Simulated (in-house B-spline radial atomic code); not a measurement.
**Md⁵⁹⁺: excited configurations**

Aim: the energies of several excited configurations of Md⁵⁹⁺ above a reference configuration, each from its own self-consistent run.

Program: in-house B-spline radial atomic code version 1. Level of theory: Dirac-Hartree-Fock, average of configuration, Fermi nucleus, basis-set limit. These are calculated values, not measurements, unless marked.

### 1 Starting point

| Quantity | Value |
| --- | --- |
| element | mendelevium (Z = 101) |
| charge | +59 |
| electrons | 42 |
| configuration | [Kr] 4d6 |
| Hamiltonian | Dirac-Coulomb |
| nucleus | Fermi, rms radius 5.892 fm |

The outer shells:

[Kr] 4d6
```
[Kr] core
4d [↑↓][↑ ][↑ ][↑ ][↑ ]
```

The boxes draw the filling by Hund's rule, which heavy ions in jj coupling don't follow; these runs average over all states of the configuration.

Settings, as recorded:

```ini
Z = 101
electrons = 42.0
configuration = [Kr] 4d6
hamiltonian = dirac
method = hf
spin_polarised = False
nucleus = fermi
rms_radius = 5.892056891708521
mass_number = 258
atomic_mass = 258.098433634
speed_of_light = 137.035999084
```

The reference is known from an earlier run: -33061.912821 hartree in all. Up to eight levels, counted from the top:

| orbital | occupation | energy (eV) | <r> (bohr) |
| --- | --- | --- | --- |
| 3p3/2 | 4 | -8818.23 | 0.1371 |
| 3d3/2 | 4 | -8176.57 | 0.1177 |
| 3d5/2 | 6 | -7890.09 | 0.1232 |
| 4s1/2 | 2 | -4927.14 | 0.2566 |
| 4p1/2 | 2 | -4726.23 | 0.2517 |
| 4p3/2 | 4 | -4232.77 | 0.2806 |
| 4d3/2 | 2.4 | -3943.50 | 0.2679 |
| 4d5/2 | 3.6 | -3849.25 | 0.2757 |

### 2 Run with [Ar] 3d9 4s2 4p6 4d7

Settings: those of step 1 with these lines changed.

```diff
@@ -2,3 +2,3 @@
 electrons = 42.0
-configuration = [Kr] 4d6
+configuration = [Ar] 3d9 4s2 4p6 4d7
 hamiltonian = dirac
```

Main fields of the result record, rounded:

```text
status: converged
iterations: 8
energy [hartree]: {"total": -32911.6774137, "kinetic": 43437.3246182, "nuclear": -82043.2105731, "coulomb": 6100.76291911, "exact_exchange": -406.554377943}
breit [hartree]: {"gaunt": 57.12303, "retardation": -5.826818, "frequency_dependence": -1.587371}
qed [hartree]: {"self_energy": 51.5498, "uehling": -15.01913, "wichmann_kroll": 0.8802721}
recoil [hartree]: 0.03985166
total_with_corrections [hartree]: -32824.5177756
orbitals [hartree, bohr; first row names the columns]:
  - ["name", "occ", "eps", "<r>"]
  - ["1s1/2", 2.0, -5516.2958, 0.011811]
  - ["2s1/2", 2.0, -1177.6454, 0.048602]
  - ["2p1/2", 2.0, -1142.8913, 0.0388]
  - ["2p3/2", 4.0, -916.10233, 0.05026]
  - ["3s1/2", 2.0, -397.38896, 0.12571]
  - ["3p1/2", 2.0, -381.83518, 0.11733]
  - ["3p3/2", 4.0, -326.19546, 0.13666]
  - ["3d3/2", 3.6, -303.23849, 0.11703]
  - ["3d5/2", 5.4, -292.62095, 0.12254]
  - ["4s1/2", 2.0, -182.00441, 0.25566]
  - ["4p1/2", 2.0, -174.70284, 0.2506]
  - ["4p3/2", 4.0, -156.38442, 0.27939]
  - ["4d3/2", 2.8, -145.73533, 0.26666]
  - ["4d5/2", 4.2, -142.22425, 0.27447]
sum_r [bohr^k]: {"-1": 812.6317, "1": 6.544694, "2": 1.564827}
energy_minus_base [hartree]: 150.235408
energy_minus_base_with_corrections [hartree]: 149.951609
```

Run time: 0.59 s. Hardware: 1 thread, shared host.

energy_minus_base is the energy less that of the reference run.

### 3 [Kr] 4d5 5s1

Settings: those of step 2 with these lines changed.

```diff
@@ -2,3 +2,3 @@
 electrons = 42.0
-configuration = [Ar] 3d9 4s2 4p6 4d7
+configuration = [Kr] 4d5 5s1
 hamiltonian = dirac
```

Result record:

```text
status: converged
iterations: 8
energy [hartree]: {"total": -33021.5715052, "kinetic": 43571.4132272, "nuclear": -82332.1849375, "coulomb": 6150.08185753, "exact_exchange": -410.881652512}
breit [hartree]: {"gaunt": 57.42554, "retardation": -5.852323, "frequency_dependence": -1.585676}
qed [hartree]: {"self_energy": 51.64533, "uehling": -15.04874, "wichmann_kroll": 0.8818597}
recoil [hartree]: 0.03991942
total_with_corrections [hartree]: -32934.0655967
orbitals [hartree, bohr; first row names the columns]:
  - ["name", "occ", "eps", "<r>"]
  - ["1s1/2", 2.0, -5513.7438, 0.011811]
  - ["2s1/2", 2.0, -1175.3504, 0.048612]
  - ["2p1/2", 2.0, -1140.5085, 0.038811]
  - ["2p3/2", 4.0, -913.82003, 0.050282]
  - ["3s1/2", 2.0, -396.32375, 0.12593]
  - ["3p1/2", 2.0, -380.67593, 0.11758]
  - ["3p3/2", 4.0, -325.30265, 0.13697]
  - ["3d3/2", 4.0, -301.76721, 0.11758]
  - ["3d5/2", 6.0, -291.22152, 0.12314]
  - ["4s1/2", 2.0, -181.9088, 0.25606]
  - ["4p1/2", 2.0, -174.44864, 0.25114]
  - ["4p3/2", 4.0, -156.22679, 0.28003]
  - ["4d3/2", 2.0, -145.72948, 0.26713]
  - ["4d5/2", 3.0, -142.24569, 0.27488]
  - ["5s1/2", 1.0, -102.45986, 0.44223]
sum_r [bohr^k]: {"-1": 815.4936, "1": 6.57931, "2": 1.638611}
energy_minus_base [hartree]: 40.3413161
energy_minus_base_with_corrections [hartree]: 40.403788
```

Wall time 0.61 s (1 thread, shared host).

### 4 Run with [Kr] 4d5 7f1

Settings: those of step 3 with these lines changed.

```diff
@@ -2,3 +2,3 @@
 electrons = 42.0
-configuration = [Kr] 4d5 5s1
+configuration = [Kr] 4d5 7f1
 hamiltonian = dirac
```

Result record:

```text
status: converged
iterations: 8
energy [hartree]: {"total": -32958.3368395, "kinetic": 43479.3091716, "nuclear": -82122.6417211, "coulomb": 6094.93790912, "exact_exchange": -409.942199107}
breit [hartree]: {"gaunt": 57.31545, "retardation": -5.837956, "frequency_dependence": -1.58781}
qed [hartree]: {"self_energy": 51.53682, "uehling": -15.01565, "wichmann_kroll": 0.8800689}
recoil [hartree]: 0.03985216
total_with_corrections [hartree]: -32871.0060611
orbitals [hartree, bohr; first row names the columns]:
  - ["name", "occ", "eps", "<r>"]
  - ["1s1/2", 2.0, -5515.457, 0.011811]
  - ["2s1/2", 2.0, -1176.834, 0.048611]
  - ["2p1/2", 2.0, -1142.0633, 0.038807]
  - ["2p3/2", 4.0, -915.32574, 0.050277]
  - ["3s1/2", 2.0, -397.62389, 0.12592]
  - ["3p1/2", 2.0, -382.02603, 0.11755]
  - ["3p3/2", 4.0, -326.62156, 0.13693]
  - ["3d3/2", 4.0, -303.12186, 0.11754]
  - ["3d5/2", 6.0, -292.56646, 0.1231]
  - ["4s1/2", 2.0, -182.99954, 0.25593]
  - ["4p1/2", 2.0, -175.60129, 0.25093]
  - ["4p3/2", 4.0, -157.33855, 0.27964]
  - ["4d3/2", 2.0, -146.87397, 0.26676]
  - ["4d5/2", 3.0, -143.3787, 0.27447]
  - ["7f5/2", 0.42857, -39.314158, 1.0443]
  - ["7f7/2", 0.57143, -39.144712, 1.0495]
sum_r [bohr^k]: {"-1": 813.4181, "1": 7.179397, "2": 2.656853}
energy_minus_base [hartree]: 103.575982
energy_minus_base_with_corrections [hartree]: 103.463324
```

Wall time 0.89 s (1 thread, shared host).

Radial density 4πr²n(r) and radial functions P(r) = rR(r):

| r (bohr) | 4πr²n | 4d5/2 | 7f7/2 |
| --- | --- | --- | --- |
| 0.00130 | 52.16 | 0.0001 | 0.0000 |
| 0.00198 | 80.74 | 0.0004 | 0.0000 |
| 0.00300 | 115.6 | 0.0014 | 0.0000 |
| 0.00456 | 149.3 | 0.0044 | 0.0000 |
| 0.00693 | 166.2 | 0.0137 | 0.0001 |
| 0.0105 | 156.9 | 0.0409 | 0.0005 |
| 0.0160 | 143.6 | 0.1163 | 0.0024 |
| 0.0243 | 169.3 | 0.2990 | 0.0101 |
| 0.0369 | 198.8 | 0.6660 | 0.0390 |
| 0.0561 | 163.8 | 1.1827 | 0.1302 |
| 0.0852 | 174.9 | 1.3915 | 0.3448 |
| 0.129 | 155.5 | 0.4532 | 0.6198 |
| 0.197 | 74.05 | -1.5011 | 0.4475 |
| 0.299 | 60.99 | -2.1073 | -0.5290 |
| 0.454 | 7.577 | -0.8405 | -0.2853 |
| 0.689 | 0.7979 | -0.0773 | 0.8700 |
| 1.05 | 1.282 | -0.0008 | -1.1244 |
| 1.59 | 0.2783 | 0.0000 | -0.5326 |
| 2.42 | 9.982e-05 | 0.0000 | -0.0102 |
| 3.67 | 1.686e-09 | 0.0000 | 0.0000 |

On the record's full grid the radial density has clear maxima near r = 0.0069, 0.037, 0.10, 1.3 bohr.

X-ray form factor of the spherical density:

| sinθ/λ (1/Å) | f (electrons) |
| --- | --- |
| 0 | 42.000 |
| 0.1 | 41.808 |
| 0.2 | 41.270 |
| 0.3 | 40.482 |
| 0.4 | 39.553 |
| 0.6 | 37.509 |
| 0.8 | 35.206 |
| 1 | 32.546 |
| 1.4 | 26.993 |
| 1.8 | 22.266 |
| 2.5 | 16.624 |
| 4 | 10.431 |
| 6 | 5.967 |

### 5 Configuration [Ar] 3d9 4s2 4p6 4d6 7g1

Settings: those of step 4 with these lines changed.

```diff
@@ -2,3 +2,3 @@
 electrons = 42.0
-configuration = [Kr] 4d5 7f1
+configuration = [Ar] 3d9 4s2 4p6 4d6 7g1
 hamiltonian = dirac
```

Result record:

```text
status: converged
iterations: 8
energy [hartree]: {"total": -32805.8945135, "kinetic": 43329.8374603, "nuclear": -81728.3868027, "coulomb": 5994.16326481, "exact_exchange": -401.508435862}
breit [hartree]: {"gaunt": 56.97498, "retardation": -5.801709, "frequency_dependence": -1.58767}
qed [hartree]: {"self_energy": 51.55664, "uehling": -15.02193, "wichmann_kroll": 0.8804354}
recoil [hartree]: 0.03986617
total_with_corrections [hartree]: -32718.8539079
orbitals [hartree, bohr; first row names the columns]:
  - ["name", "occ", "eps", "<r>"]
  - ["1s1/2", 2.0, -5519.453, 0.011811]
  - ["2s1/2", 2.0, -1180.7162, 0.048596]
  - ["2p1/2", 2.0, -1145.9944, 0.038795]
  - ["2p3/2", 4.0, -919.15604, 0.05025]
  - ["3s1/2", 2.0, -400.01439, 0.12563]
  - ["3p1/2", 2.0, -384.50256, 0.11724]
  - ["3p3/2", 4.0, -328.76009, 0.13651]
  - ["3d3/2", 3.6, -305.89417, 0.11696]
  - ["3d5/2", 5.4, -295.24705, 0.12247]
  - ["4s1/2", 2.0, -183.91199, 0.25497]
  - ["4p1/2", 2.0, -176.59729, 0.24985]
  - ["4p3/2", 4.0, -158.14827, 0.27844]
  - ["4d3/2", 2.4, -147.66842, 0.26545]
  - ["4d5/2", 3.6, -144.12539, 0.27317]
  - ["7g7/2", 0.44444, -37.835056, 1.0187]
  - ["7g9/2", 0.55556, -37.760793, 1.0213]
sum_r [bohr^k]: {"-1": 809.5147, "1": 7.277566, "2": 2.651623}
energy_minus_base [hartree]: 256.018308
energy_minus_base_with_corrections [hartree]: 255.615477
```

Wall time 0.91 s (1 thread, shared host).

### 6 Run with [Kr] 4d5 5d1

Settings: those of step 5 with these lines changed.

```diff
@@ -2,3 +2,3 @@
 electrons = 42.0
-configuration = [Ar] 3d9 4s2 4p6 4d6 7g1
+configuration = [Kr] 4d5 5d1
 hamiltonian = dirac
```

Result record:

```text
status: converged
iterations: 8
energy [hartree]: {"total": -33004.5287209, "kinetic": 43527.0153215, "nuclear": -82265.2496628, "coulomb": 6144.17857015, "exact_exchange": -410.472949716}
breit [hartree]: {"gaunt": 57.37366, "retardation": -5.848531, "frequency_dependence": -1.587834}
qed [hartree]: {"self_energy": 51.53572, "uehling": -15.01481, "wichmann_kroll": 0.8800203}
recoil [hartree]: 0.03986146
total_with_corrections [hartree]: -32917.1506387
orbitals [hartree, bohr; first row names the columns]:
  - ["name", "occ", "eps", "<r>"]
  - ["1s1/2", 2.0, -5514.0335, 0.011811]
  - ["2s1/2", 2.0, -1175.461, 0.048613]
  - ["2p1/2", 2.0, -1140.6734, 0.038809]
  - ["2p3/2", 4.0, -913.95963, 0.050281]
  - ["3s1/2", 2.0, -396.41709, 0.12595]
  - ["3p1/2", 2.0, -380.80407, 0.11758]
  - ["3p3/2", 4.0, -325.43286, 0.13697]
  - ["3d3/2", 4.0, -301.90169, 0.11758]
  - ["3d5/2", 6.0, -291.35668, 0.12314]
  - ["4s1/2", 2.0, -181.97134, 0.25609]
  - ["4p1/2", 2.0, -174.56974, 0.2511]
  - ["4p3/2", 4.0, -156.33751, 0.27991]
  - ["4d3/2", 2.0, -145.86822, 0.26695]
  - ["4d5/2", 3.0, -142.38191, 0.27468]
  - ["5d3/2", 0.4, -86.327368, 0.47619]
  - ["5d5/2", 0.6, -84.804967, 0.48563]
sum_r [bohr^k]: {"-1": 814.8301, "1": 6.617525, "2": 1.681252}
energy_minus_base [hartree]: 57.3841004
energy_minus_base_with_corrections [hartree]: 57.318746
```

Run time: 0.69 s. Hardware: 1 thread, shared host.

### 7 Energies above the reference

| net move | configuration | energy above the reference (eV) | with Breit, QED, recoil (eV) | largest <r> (bohr) |
| --- | --- | --- | --- | --- |
| 4d → 5s | [Kr] 4d5 5s1 | 1097.74 | 1099.44 | 0.442 |
| 4d → 5d | [Kr] 4d5 5d1 | 1561.50 | 1559.72 | 0.486 |
| 4d → 7f | [Kr] 4d5 7f1 | 2818.45 | 2815.38 | 1.05 |
| 3d → 4d | [Ar] 3d9 4s2 4p6 4d7 | 4088.11 | 4080.39 | 0.279 |
| 3d → 7g | [Ar] 3d9 4s2 4p6 4d6 7g1 | 6966.61 | 6955.65 | 1.02 |

Quantum defects of the promoted electron, δ = n − ζ/√(−2ε) with ζ = 60 and ε its orbital energy in hartree:

| promotion | δ |
| --- | --- |
| 4d → 5s | 0.809 |
| 4d → 5d | 0.409 |
| 4d → 7f | 0.225 |
| 3d → 7g | 0.099 |

What this shows: At the bottom stands 4d → 5s (1097.74 eV), at the top 3d → 7g (6966.61 eV). 2 of them lie more than 2 % above the ionisation threshold that Koopmans' theorem gives (3849.25 eV), where such states can decay by emitting an electron. Of those tabulated, the defect is largest for 5s (0.81) and least for 7g (0.10); at this charge much of the defect is relativistic. Two partly filled shells share a symmetry and can mix in the average, which may lower the energy, for: 4d → 5d; 3d → 4d; 3d → 7g. These are averages over configurations, without correlation, not spectroscopic levels.
